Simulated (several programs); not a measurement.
# Many methods on one cell: Cd4Te3Se (R3m)

Cd4Te3Se (R3m) from a database structure, relaxed with r2SCAN in the unnamed code, was computed with several methods. It is trigonal, R3m (No. 160); conventional cell a = 4.565 Å, c = 44.682 Å, 33.60 Å³ an atom. Cd has 1 Se at 2.66 Å and 3 Te at 2.82 Å; Cd has 3 Se at 2.74 Å and 1 Te at 2.84 Å; Cd has 4 Te at 2.82–2.83 Å; Te has 4 Cd at 2.82–2.84 Å; Te has 4 Cd at 2.82–2.83 Å; Se has 4 Cd at 2.66–2.74 Å. (Simulation; spin polarisation is off.)

```cif
data_structure
_symmetry_space_group_name_H-M 'R3m:H'
_symmetry_Int_Tables_number 160
_cell_length_a 4.5649
_cell_length_b 4.5649
_cell_length_c 44.6817
_cell_angle_alpha 90.000
_cell_angle_beta 90.000
_cell_angle_gamma 120.000
_cell_volume 806.36
loop_
_atom_site_label
_atom_site_type_symbol
_atom_site_symmetry_multiplicity
_atom_site_Wyckoff_symbol
_atom_site_fract_x
_atom_site_fract_y
_atom_site_fract_z
_atom_site_occupancy
Cd1 Cd 3 a 0.66667 0.33333 0.32967 1
Cd2 Cd 3 a 0.00000 0.00000 0.25375 1
Cd3 Cd 3 a 0.33333 0.66667 0.16780 1
Cd4 Cd 3 a 0.66667 0.33333 0.08203 1
Te1 Te 3 a 0.00000 0.00000 0.19015 1
Te2 Te 3 a 0.33333 0.66667 0.10443 1
Te3 Te 3 a 0.66667 0.33333 0.01867 1
Se1 Se 3 a 0.66667 0.33333 0.27017 1
```

Gaps and times are for a single point on this cell; volume and bulk modulus come from each method's own relaxation or energy curve at fixed shape, which is too stiff where a cell has free coordinates or axes. Times are rough, from shared hosts (Arm Neoverse V2), and each method has its own mesh and cell size. A double dagger marks a value from a curve with shape and coordinates held. Gaps from k meshes are read at a limited set of points (mesh, symmetry points, PBE's band edges), so each method's own least gap may be somewhat smaller. Force fields have no electrons; where one was fitted to this phase, its volume and modulus reflect the fit. Minimal bases can be far off for gaps. Times of the plane-wave rungs are withheld (a dash), since they come from other jobs, hosts and meshes; the meshes of hybrids and Hartree-Fock don't converge their gaps to the digits shown. d marks a direct gap, i an indirect one (no mark: not told apart), a dash a value that wasn't computed or didn't pass its checks.

| method | kind | gap (eV) | own volume (Å³/atom) | bulk modulus (GPa) | atoms computed | processor time |
| --- | --- | --- | --- | --- | --- | --- |
| CdTeZnSeHgS0.sw (LAMMPS) | force field | – | 32.33 | 45‡ | 8 | – |
| CdTeSe.bop.table (LAMMPS) | force field | – | 32.31 | 39‡ | 8 | – |
| light PBE (260 eV, its own mesh) | light plane-wave | 0.30 d | – | – | 8 | 9.3 s |
| PBE | semilocal | 0.35 d | 34.57 | 37‡ | 8 | – |
| r2SCAN | semilocal | 0.79 d | 33.60 | 43‡ | 8 | – |
| PBE/SZV (CP2K) | small basis | 0.59 d | 36.27‡ | 38‡ | 8 | – |
| PBE/DZVP (CP2K) | small basis | 0.37 d | – | – | 8 | – |
| HSE06 | hybrid | 1.17 d | – | – | 8 | – |
| PBE0 | hybrid | 1.78 d | – | – | 8 | – |

Against HSE06 (1.17 eV) the nearest gap at the points sampled is that of r2SCAN (-0.38 eV) and the farthest that of light PBE (260 eV, its own mesh) (-0.87 eV). HSE06 is only a yardstick of convenience, and nearness to it can be luck.

Volumes against r2SCAN's: CdTeZnSeHgS0.sw (LAMMPS) -3.8 %, CdTeSe.bop.table (LAMMPS) -3.8 %, PBE +2.9 %.

Runs without a result: GLLB-SC (GPAW) (single point, out of time).

No spin-orbit coupling is included; it can move band edges with weight on the heavy atoms by tenths of an eV.
